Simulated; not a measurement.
# OH on Cs (110), part 3 of 4

This session takes Cs and sets out to find where and how strongly OH adsorbs.

DFT PBE, scalar-relativistic, plane waves, PAW. Earlier steps stand in the parts before.

## 4. OH put at a bridge (Cs-Cs) site

input.yaml reads:

```yaml
crystal:
  lattice:
    - [5.5279055559, 0.0, 0.0]
    - [0.231277572, 5.5230653192, 0.0]
    - [0.0, 0.0, 23.7061768948]
  atoms:
    - { symbol: Cs, position: [0.5, 0.5, 0.3585563391] }
    - { symbol: Cs, position: [0.0, 0.0, 0.5199563366] }
    - { symbol: O, position: [0.0, 0.5, 0.5798563368] }
    - { symbol: H, position: [0.0324778031, 0.4339648547, 0.6169774637] }
basis:
  ecutwfc: 420
kpoints:
  mp_grid: { grid: [5, 5, 1] }
hamiltonian:
  xc: pbe
scf:
  occupations: { method: gaussian, width: 0.1 }
output:
  forces: true
  eigenvalues: true
  write_density: true
  write_potential: true
  elf: true
  volumetric_format: npy
relax:
  adjacent_minimum: "off"
  f_tol: 0.03
  max_steps: 70
  constraints: [{ sites: [0] }]
efield:
  axis: 3
  dipole_correction: true
  ramp_width: 0.04
```

Started as:

```sh
$ dft run input.yaml --threads 1 --pin off --max-ram 3072MiB --backend cpu --events-out ev --progress --plain --runs-dir out
```

Log:

```text
Warning: RAYON_NUM_THREADS=1 ignored (pool sized by the plan → 1); use --threads N
Engine: dft, aarch64-unknown-linux-gnu
Pseudopotentials: kind: paw
Pseudopotential: Cs, paw, valence charge 9, recommended cutoff 420 eV (normal), Cs.paw
Pseudopotential: O, paw, valence charge 6, recommended cutoff 420 eV (normal), O.paw
Pseudopotential: H, paw, valence charge 1, recommended cutoff 420 eV (normal), H.paw
Functional definition: PBE
  parameter kappa = 0.804
  parameter beta = 0.06672455060314922
  exchange = pbe_x(kappa = kappa, mu = beta*pi^2/3)
  correlation = pbe_c(beta = beta)
Crystal: 4 atoms, lattice volume = 723.773 Å³
Basis set: ecut = 420 eV, 14155 PW (Γ), exchange–correlation on 80×80×320 points (8 copies of the dense FFT grid, shifted against one another)
Bands: 17, of which v1, the nominal top of the filled ones, is band 13 counted from 1 (12 counted from 0)
Symmetry: 1 space group operations
Space group: P1 (ITA 1), of the structure as read, at distance tolerance 9.0e-5 Å
k-points: 13 of 25 (time reversal used)
Non-local potential: Cs, projectors of the file, l = 0: 3, l = 1: 2, l = 2: 2, l = 3: 2
Non-local potential: O, projectors of the file, l = 0: 2, l = 1: 2, l = 2: 1
Non-local potential: H, projectors of the file, l = 0: 2, l = 1: 1
PAW form: soft (Blöchl's): semilocal exchange-correlation on the pseudo side does not see the compensation charge
PAW one-centre angular grid: Cs, 194 points (default); XC on 64 Gauss nodes
PAW one-centre angular grid: O, 110 points (default); XC on 64 Gauss nodes
PAW one-centre angular grid: H, 110 points (default); XC on 64 Gauss nodes
Initial density: superposition of atomic densities (neutral atoms: chi_scale 0, normalization atom), corrected by the library's trained network
Initial wavefunctions: pseudopotential atomic-orbital guess
Functional: x = pbe(κ = 0.804, μ = 0.2195149727645171), c = pbe(β = 0.06672455060314922)
SCF iter   1: F=—  HF=-11924.915204 eV  |F-HF|=—  |Δ(HF+E_count)|=         —  Δρ=3.06e-3  dr2=1.92e-1  ethr=1.77e-3  p=-0.457 e·Å  D=-1.14e-1 V/Å  ΔV_dip=2.71 eV  dr2_dipole=5.44e-3  V_vac-E_F(+/−)=4.69/1.98 eV  ⟨swp⟩=11.2  Hψ=1826  notcnv=0
efield: sawtooth ramp at fractional position 0.9678 (placed from the atoms, in the widest stretch of the axis that holds none; the zero of the levels goes with the place), width 0.0400; the density the first Hamiltonian is built on has a dipole p = -0.457 e·Å; the dipole correction subtracts the counter field D = -1.14e-1 V/Å, which shifts the + side's vacuum level by +2.71 eV against the − side's; the planar-averaged density in the ramp window peaks in size at 4.4e-6 e/Å³
preconditioner: auto → LDOS  [insulator: Δε(μ)=0.185 eV  Ē_g=3.115 eV  σ=0.100 eV  W_gap=0.75  n_scr=46 (ndim 8)  ℏωp=3.7 eV  f_vac=0.618  D(μ)=1.38/eV (n_scr^D=4)  ε∞_Penn≈2.4  β→1.0]
SCF iter   2: F=—  HF=-11924.908840 eV  |F-HF|=—  |Δ(HF+E_count)|=   6.36e-3  Δρ=7.02e-3  dr2=6.87e-1  ethr=7.69e-4  p=-0.469 e·Å  D=-1.17e-1 V/Å  ΔV_dip=2.78 eV  dr2_dipole=1.06e-1  V_vac-E_F(+/−)=4.77/1.99 eV  ⟨swp⟩=2.4  Hψ=526  notcnv=0  defer=2  recentre
SCF iter   3: F=—  HF=-11924.898683 eV  |F-HF|=—  |Δ(HF+E_count)|=   1.02e-2  Δρ=1.85e-3  dr2=7.50e-2  ethr=7.69e-4  p=-0.453 e·Å  D=-1.13e-1 V/Å  ΔV_dip=2.68 eV  dr2_dipole=5.61e-3  V_vac-E_F(+/−)=4.73/2.05 eV  ⟨swp⟩=2.0  Hψ=336  notcnv=0  defer=2
SCF iter   4: F=—  HF=-11924.888366 eV  |F-HF|=—  |Δ(HF+E_count)|=   1.03e-2  Δρ=1.03e-3  dr2=2.10e-2  ethr=3.00e-4  p=-0.478 e·Å  D=-1.20e-1 V/Å  ΔV_dip=2.83 eV  dr2_dipole=1.62e-3  V_vac-E_F(+/−)=4.88/2.05 eV  ⟨swp⟩=2.0  Hψ=296  notcnv=0  defer=2
SCF iter   5: F=—  HF=-11924.886790 eV  |F-HF|=—  |Δ(HF+E_count)|=   1.58e-3  Δρ=8.49e-4  dr2=1.47e-2  ethr=8.39e-5  p=-0.489 e·Å  D=-1.22e-1 V/Å  ΔV_dip=2.90 eV  dr2_dipole=3.53e-3  V_vac-E_F(+/−)=4.94/2.04 eV  ⟨swp⟩=2.0  Hψ=275  notcnv=0  defer=2
SCF iter   6: F=—  HF=-11924.886359 eV  |F-HF|=—  |Δ(HF+E_count)|=   4.31e-4  Δρ=4.60e-4  dr2=4.15e-3  ethr=5.89e-5  p=-0.486 e·Å  D=-1.21e-1 V/Å  ΔV_dip=2.88 eV  dr2_dipole=1.01e-3  V_vac-E_F(+/−)=4.93/2.05 eV  ⟨swp⟩=1.0  Hψ=219  notcnv=0  defer=2
SCF iter   7: F=—  HF=-11924.886156 eV  |F-HF|=—  |Δ(HF+E_count)|=   2.03e-4  Δρ=1.33e-4  dr2=3.50e-4  ethr=1.66e-5  p=-0.483 e·Å  D=-1.21e-1 V/Å  ΔV_dip=2.86 eV  dr2_dipole=9.97e-5  V_vac-E_F(+/−)=4.93/2.07 eV  ⟨swp⟩=1.0  Hψ=219  notcnv=0  defer=2
SCF iter   8: F=-11924.886110 eV  HF=-11924.886126 eV  |F-HF|=1.60e-5  |Δ(HF+E_count)|=   2.99e-5  Δρ=2.66e-5  dr2=1.77e-5  ethr=9.00e-8  p=-0.480 e·Å  D=-1.20e-1 V/Å  ΔV_dip=2.85 eV  dr2_dipole=2.16e-6  V_vac-E_F(+/−)=4.92/2.08 eV  ⟨swp⟩=18.2  Hψ=2357  notcnv=0
SCF 1 converged in 8 iterations: F = -11924.886110 eV  dr2 = 1.77e-5
relax step   1: F+E_penalty+E_count = -11924.88611010 eV  Δ(F+E_penalty+E_count) = +0.000e0 eV  max|allowed force component| = 1.133e0 eV/Å  Δτ_max = 0.0000 Å  (8 SCF iters, dr2 threshold 2.25e-5 eV, accepted)
[... from here on, the SCF cycles and remarks between the steps are left out ...]
relax step   2: F+E_penalty+E_count = -11925.16416542 eV  Δ(F+E_penalty+E_count) = -2.781e-1 eV  max|allowed force component| = 1.074e0 eV/Å  Δτ_max = 0.1948 Å  (7 SCF iters, dr2 threshold 8.03e-5 eV, accepted)
relax step   3: F+E_penalty+E_count = -11925.28683770 eV  Δ(F+E_penalty+E_count) = -1.227e-1 eV  max|allowed force component| = 9.320e-1 eV/Å  Δτ_max = 0.1965 Å  (6 SCF iters, dr2 threshold 7.22e-5 eV, accepted)
relax step   4: F+E_penalty+E_count = -11925.30125474 eV  Δ(F+E_penalty+E_count) = -1.442e-2 eV  max|allowed force component| = 4.610e-1 eV/Å  Δτ_max = 0.1028 Å  (6 SCF iters, dr2 threshold 1.00e-4 eV, accepted)
relax step   5: F+E_penalty+E_count = -11925.31386975 eV  Δ(F+E_penalty+E_count) = -1.262e-2 eV  max|allowed force component| = 1.292e-1 eV/Å  Δτ_max = 0.2000 Å  (6 SCF iters, dr2 threshold 5.20e-5 eV, accepted)
relax step   6: F+E_penalty+E_count = -11925.33208788 eV  Δ(F+E_penalty+E_count) = -1.822e-2 eV  max|allowed force component| = 8.430e-2 eV/Å  Δτ_max = 0.1988 Å  (7 SCF iters, dr2 threshold 1.31e-6 eV, accepted)
relax step   7: F+E_penalty+E_count = -11925.35274841 eV  Δ(F+E_penalty+E_count) = -2.066e-2 eV  max|allowed force component| = 8.990e-2 eV/Å  Δτ_max = 0.1972 Å  (8 SCF iters, accepted)
relax step   8: F+E_penalty+E_count = -11925.37093951 eV  Δ(F+E_penalty+E_count) = -1.819e-2 eV  max|allowed force component| = 2.639e-1 eV/Å  Δτ_max = 0.1971 Å  (8 SCF iters, dr2 threshold 3.44e-6 eV, accepted)
relax step   9: F+E_penalty+E_count = -11925.38328071 eV  Δ(F+E_penalty+E_count) = -1.234e-2 eV  max|allowed force component| = 5.082e-1 eV/Å  Δτ_max = 0.1951 Å  (6 SCF iters, dr2 threshold 6.96e-5 eV, accepted)
relax step  10: F+E_penalty+E_count = -11925.39966095 eV  Δ(F+E_penalty+E_count) = -1.638e-2 eV  max|allowed force component| = 2.261e-1 eV/Å  Δτ_max = 0.2000 Å  (6 SCF iters, dr2 threshold 1.00e-4 eV, accepted)
relax step  11: F+E_penalty+E_count = -11925.41398481 eV  Δ(F+E_penalty+E_count) = -1.432e-2 eV  max|allowed force component| = 1.651e-1 eV/Å  Δτ_max = 0.2000 Å  (6 SCF iters, dr2 threshold 1.01e-5 eV, accepted)
relax step  12: F+E_penalty+E_count = -11925.42975292 eV  Δ(F+E_penalty+E_count) = -1.577e-2 eV  max|allowed force component| = 1.099e-1 eV/Å  Δτ_max = 0.1946 Å  (6 SCF iters, dr2 threshold 5.40e-6 eV, accepted)
relax step  13: F+E_penalty+E_count = -11925.44871863 eV  Δ(F+E_penalty+E_count) = -1.897e-2 eV  max|allowed force component| = 8.058e-2 eV/Å  Δτ_max = 0.1952 Å  (8 SCF iters, dr2 threshold 5.35e-6 eV, accepted)
relax step  14: F+E_penalty+E_count = -11925.47184769 eV  Δ(F+E_penalty+E_count) = -2.313e-2 eV  max|allowed force component| = 7.537e-2 eV/Å  Δτ_max = 0.1951 Å  (7 SCF iters, dr2 threshold 2.88e-6 eV, accepted)
relax step  15: F+E_penalty+E_count = -11925.50050038 eV  Δ(F+E_penalty+E_count) = -2.865e-2 eV  max|allowed force component| = 9.785e-2 eV/Å  Δτ_max = 0.1954 Å  (8 SCF iters, dr2 threshold 3.05e-6 eV, accepted)
relax step  16: F+E_penalty+E_count = -11925.53524205 eV  Δ(F+E_penalty+E_count) = -3.474e-2 eV  max|allowed force component| = 1.179e-1 eV/Å  Δτ_max = 0.1948 Å  (7 SCF iters, dr2 threshold 8.38e-6 eV, accepted)
relax step  17: F+E_penalty+E_count = -11925.57458059 eV  Δ(F+E_penalty+E_count) = -3.934e-2 eV  max|allowed force component| = 1.641e-1 eV/Å  Δτ_max = 0.2000 Å  (7 SCF iters, dr2 threshold 1.39e-5 eV, accepted)
relax step  18: F+E_penalty+E_count = -11925.62418319 eV  Δ(F+E_penalty+E_count) = -4.960e-2 eV  max|allowed force component| = 1.615e-1 eV/Å  Δτ_max = 0.1936 Å  (6 SCF iters, dr2 threshold 2.69e-5 eV, accepted)
relax step  19: F+E_penalty+E_count = -11925.67844116 eV  Δ(F+E_penalty+E_count) = -5.426e-2 eV  max|allowed force component| = 1.671e-1 eV/Å  Δτ_max = 0.1942 Å  (7 SCF iters, dr2 threshold 2.53e-5 eV, accepted)
relax step  20: F+E_penalty+E_count = -11925.73571007 eV  Δ(F+E_penalty+E_count) = -5.727e-2 eV  max|allowed force component| = 1.989e-1 eV/Å  Δτ_max = 0.1945 Å  (7 SCF iters, dr2 threshold 2.71e-5 eV, accepted)
relax step  21: F+E_penalty+E_count = -11925.78928863 eV  Δ(F+E_penalty+E_count) = -5.358e-2 eV  max|allowed force component| = 2.283e-1 eV/Å  Δτ_max = 0.1943 Å  (7 SCF iters, dr2 threshold 3.96e-5 eV, accepted)
relax step  22: F+E_penalty+E_count = -11925.82301927 eV  Δ(F+E_penalty+E_count) = -3.373e-2 eV  max|allowed force component| = 7.598e-2 eV/Å  Δτ_max = 0.1946 Å  (6 SCF iters, dr2 threshold 5.21e-5 eV, accepted)
relax step  23: F+E_penalty+E_count = -11925.82787553 eV  Δ(F+E_penalty+E_count) = -4.856e-3 eV  max|allowed force component| = 9.193e-2 eV/Å  Δτ_max = 0.1553 Å  (8 SCF iters, accepted)
relax step  24: F+E_penalty+E_count = -11925.83353035 eV  Δ(F+E_penalty+E_count) = -5.655e-3 eV  max|allowed force component| = 2.068e-2 eV/Å  Δτ_max = 0.1232 Å  (8 SCF iters, dr2 threshold 9.36e-7 eV, accepted)
relax step  25: F+E_penalty+E_count = -11925.83353037 eV  Δ(F+E_penalty+E_count) = -1.520e-8 eV  max|allowed force component| = 2.079e-2 eV/Å  Δτ_max = 0.0000 Å  (2 SCF iters, accepted)
relax step  26: F+E_penalty+E_count = -11925.83726349 eV  Δ(F+E_penalty+E_count) = -3.733e-3 eV  max|allowed force component| = 7.797e-2 eV/Å  Δτ_max = 0.1951 Å  (9 SCF iters, accepted)
relax step  27: F+E_penalty+E_count = -11925.83890912 eV  Δ(F+E_penalty+E_count) = -1.646e-3 eV  max|allowed force component| = 1.292e-1 eV/Å  Δτ_max = 0.1796 Å  (6 SCF iters, dr2 threshold 6.08e-6 eV, accepted)
relax step  28: F+E_penalty+E_count = -11925.83960066 eV  Δ(F+E_penalty+E_count) = -6.915e-4 eV  max|allowed force component| = 7.124e-2 eV/Å  Δτ_max = 0.0355 Å  (4 SCF iters, dr2 threshold 1.67e-5 eV, accepted)
relax step  29: F+E_penalty+E_count = -11925.83989163 eV  Δ(F+E_penalty+E_count) = -2.910e-4 eV  max|allowed force component| = 1.037e-2 eV/Å  Δτ_max = 0.0702 Å  (6 SCF iters, dr2 threshold 1.54e-6 eV, accepted)
relax step  30: F+E_penalty+E_count = -11925.83989268 eV  Δ(F+E_penalty+E_count) = -1.053e-6 eV  max|allowed force component| = 9.804e-3 eV/Å  Δτ_max = 0.0000 Å  (4 SCF iters, accepted)
WARN: The output density's exchange-correlation potential varies sharply where the density is thin. Do not read a vacuum level from v_tot or v_xc, or from such a field of the output density. On a cell that repeats whose density bears no net charge and no dipole along the vacuum's axis use v_es (v_loc + v_h of the components); under efield.dipole_correction with no amplitude use v_es + v_field, which holds any external_charges[].barrier, or the levels of the report's work_function block, which leave it out; under a non-zero efield.amplitude the vacuum is tilted and has no level; on a cell that repeats and bears such a dipole with no correction it is tilted too, and efield.dipole_correction with no amplitude gives each side of its ramp a level where efield: is served; in a cell that repeats whose density bears a net charge (total_charge, or a fill off its count) it is curved and has none; of a slab under crystal.periodic whose density bears no net charge use v_es, which has a level on each side, short of where the two are joined; of another it falls or rises all the way out and has none; of a slab beside external_charges read slab_vacuum_level instead, which it has where they leave it neutral. The grid or the basis barely resolves most such structure, and the values can differ between equally converged runs; as a rule a tighter scf.convergence.dr2_threshold does not remove it. Where the density itself ripples (under the LDA too) a higher basis.ecutwfc lessens it. The files hold the spikes' plane waves up to the density's cutoff. Files: v_tot_of_output_density and the like, and their columns of v_z.tsv (output.write_potential); v_xc_of_output_density and the like, and their columns of v_comp_z.tsv (output.write_potential_components). Measured: with its Gaussian average of σ = 0.25 Å subtracted twice, the exchange-correlation potential is over 0.1 eV at 3071 of the grid points where the equally averaged density (valence and model cores) is under 1e-3 e/Å³, and 0.965 eV at the most among them, at an averaged density of 9.9e-8 e/Å³. The input density's (outcome.potential() and, of a run that writes arrays, v_tot and v_xc) is over 0.1 eV, so measured, at 1612 points of its own thin density, 0.614 eV at the most. See output.write_potential in the manual, Limitations
SCF converged after 4 iterations
Free energy (F): -11925.839893 eV
Harris-Foulkes:  -11925.839893 eV  (|F-HF|=2.99e-9)
Internal energy: -11925.828140 eV  (E = F + TS)
E sigma→0 (E₀):  -11925.834016 eV
Entropy (-TS):   -0.011753 eV (-2.938 meV/atom)
Fermi energy:    -0.254836 eV
Dipole field:    D = 0.017903 V/Å  (p = 0.071607 e·Å, saw-weighted, corrected)
Work function:   Φ+ = 1.4845 eV   Φ− = 1.9089 eV
Levels:          The Fermi level and band energies are counted from a zero that moves with the ramp; work functions are not
--- Per-component energies (eV) ---
  E_band       = -291.423512
  E_kinetic    = 472.036128
  E_local      = -5821.918070  (includes V_loc(G=0)·N_el)
  E_nonlocal   = 110.115093
  E_hartree    = 2691.285854
  E_xc         = -430.242896
  E_vxc        = -356.999758  (∫ρ·V_xc dr)
  E_paw        = -10291.937207  (= ΣΔE_a)
  E_vpaw       = -77.739351  (= ΣTr[D̂ρ^β])
  E_aug_tail   = 0.001151  (compensation charges beyond the density's cutoff)
  E_efield     = 0.000641  (sawtooth field / dipole correction)
  E_vefield    = 0.513160  (∫n·V_field dr)
  E_ewald      = 1344.831165
  E_smearing   = -0.011753  (= −TS)
  E_closure    = 0.000000  (closes the sum)
  Σ components = -11925.839893   (vs F -11925.839893, Δ=0.00e0)
--- Forces (eV/Å), atoms counted from 1 ---
  atom   1  Cs     0.00079593    -0.00022902    -0.00214411
  atom   2  Cs     0.00124081     0.00005783    -0.00306156
  atom   3  O     -0.00179287     0.00022906     0.00980434
  atom   4  H     -0.00021594    -0.00006513    -0.00463102
  max |Σ_I F_I| component: 3.23e-5 eV/Å
--- Band table (eV; the first three rows and the last of 13) ---
  k-point 0: bands = ["-23.9311", "-23.7982", "-19.6767", "-10.8420", "-10.7971", "-10.7824", "-10.6653", "-10.6120", "-10.4752", "-6.9453", "-3.3992", "-3.2943", "-1.2602", "-0.2902", "0.6182", "0.9843", "1.2192"]
  k-point 1: bands = ["-23.9296", "-23.7958", "-19.6870", "-10.8641", "-10.7996", "-10.7660", "-10.6740", "-10.6232", "-10.4481", "-6.9249", "-3.4816", "-3.2742", "-0.9862", "-0.0921", "0.7671", "1.1690", "1.1947"]
  k-point 2: bands = ["-23.9272", "-23.7918", "-19.7036", "-10.9050", "-10.7913", "-10.7271", "-10.6838", "-10.6552", "-10.4148", "-6.8907", "-3.5560", "-3.2836", "-0.2998", "0.3257", "0.7017", "1.0451", "1.4869"]
  k-point 12: bands = ["-23.9278", "-23.7943", "-19.6867", "-10.8796", "-10.8416", "-10.7568", "-10.7202", "-10.6270", "-10.4465", "-6.9443", "-3.4982", "-3.2764", "-0.0282", "0.6309", "0.7477", "1.2099", "1.5212"]
--- Relaxed structure (30 steps of the walk, 30 accepted, 0 SCFs on fresh bases) ---
  F+E_penalty+E_count = -11925.83989268 eV   max|allowed force component| = 9.804e-3 eV/Å
  atoms:
    - { symbol: Cs, position: [0.49999999999999994, 0.4999999999999999, 0.35855633909999995] }
    - { symbol: Cs, position: [0.18450400741335687, 0.00997269966333936, 0.49248129352140924] }
    - { symbol: O, position: [0.3750879670850073, 0.5014637712617265, 0.47210665708547445] }
    - { symbol: H, position: [0.5184454817614541, 0.49756653351326796, 0.49607293740328007] }
```

Run time: 11 min. Hardware: 1 thread of an Arm CPU, shared host; peak memory 0.76 GiB.

The steps of the relaxation:

| step | energy from step 1 (eV/cell) | largest force component (eV/Å) |
| --- | --- | --- |
| 1 | 0.0000 | 1.1335 |
| 2 | -0.2781 | 1.0744 |
| 3 | -0.4007 | 0.9320 |
| 4 | -0.4151 | 0.4610 |
| 5 | -0.4278 | 0.1292 |
| 6 | -0.4460 | 0.0843 |
| 7 | -0.4666 | 0.0899 |
| 8 | -0.4848 | 0.2639 |
| 9 | -0.4972 | 0.5082 |
| 10 | -0.5136 | 0.2261 |
| 11 | -0.5279 | 0.1651 |
| 12 | -0.5436 | 0.1099 |
| 13 | -0.5626 | 0.0806 |
| 14 | -0.5857 | 0.0754 |
| 15 | -0.6144 | 0.0979 |
| 16 | -0.6491 | 0.1179 |
| 17 | -0.6885 | 0.1641 |
| 18 | -0.7381 | 0.1615 |
| 19 | -0.7923 | 0.1671 |
| 20 | -0.8496 | 0.1989 |
| 21 | -0.9032 | 0.2283 |
| 22 | -0.9369 | 0.0760 |
| 23 | -0.9418 | 0.0919 |
| 24 | -0.9474 | 0.0207 |
| 25 | -0.9474 | 0.0208 |
| 26 | -0.9512 | 0.0780 |
| 27 | -0.9528 | 0.1292 |
| 28 | -0.9535 | 0.0712 |
| 29 | -0.9538 | 0.0104 |
| 30 | -0.9538 | 0.0098 |

Step 1 is the start.

Read from this run: work function 1.48 eV (top face), 1.91 eV (bottom face); dipole along +c 0.072 e·Å per cell.

Density in a lattice plane of the grid's cell (edges 5.53 and 23.71 Å, at 0.498 of the third edge), which holds Cs and O and H.

Values in e/Å³, 12 rows by 6 columns:
```
0.00 0.00 0.00 0.00 0.00 0.00
0.00 0.00 0.00 0.00 0.00 0.00
0.00 0.00 0.00 0.00 0.00 0.00
0.00 0.00 0.00 0.00 0.00 0.00
0.00 0.00 0.00 0.00 0.00 0.00
0.01 0.08 1.25 1.72 0.07 0.01
0.01 0.02 0.12 0.23 0.06 0.01
0.01 0.03 0.55 1.03 0.56 0.03
0.00 0.00 0.00 0.00 0.00 0.00
0.00 0.00 0.00 0.00 0.00 0.00
0.00 0.00 0.00 0.00 0.00 0.00
0.00 0.00 0.00 0.00 0.00 0.00
```
Columns run along the first of these edges and rows up along the second, over one cell in 6 and 12 even steps from the bottom left corner. Atoms in the plane (fractional): Cs at (0.50, 0.36), O at (0.38, 0.47), H at (0.52, 0.50).

ELF in the same plane.

Ten even steps from ' ' (0.00) to '@' (0.97):
```
            
            
            
            
            
            
            
            
    ....    
  ++%%@@++  
  --%%##    
..  ==%%##  
....@@  @@..
::  ==##==  
::          
            
            
            
            
            
```
Columns run along the first of these edges and rows up along the second, over one cell in 6 and 20 even steps from the bottom left corner. Atoms in the plane (fractional): Cs at (0.50, 0.36), O at (0.38, 0.47), H at (0.52, 0.50).

Both are smooth fields of the valence electrons: close to the nuclei they are not physical.

Maxima of ELF outside the ion cores: 0.98 at H; 0.87 beside O, off the lines to its neighbours, 0.6 Å from O.

(Part 3 of 4 ends here.)
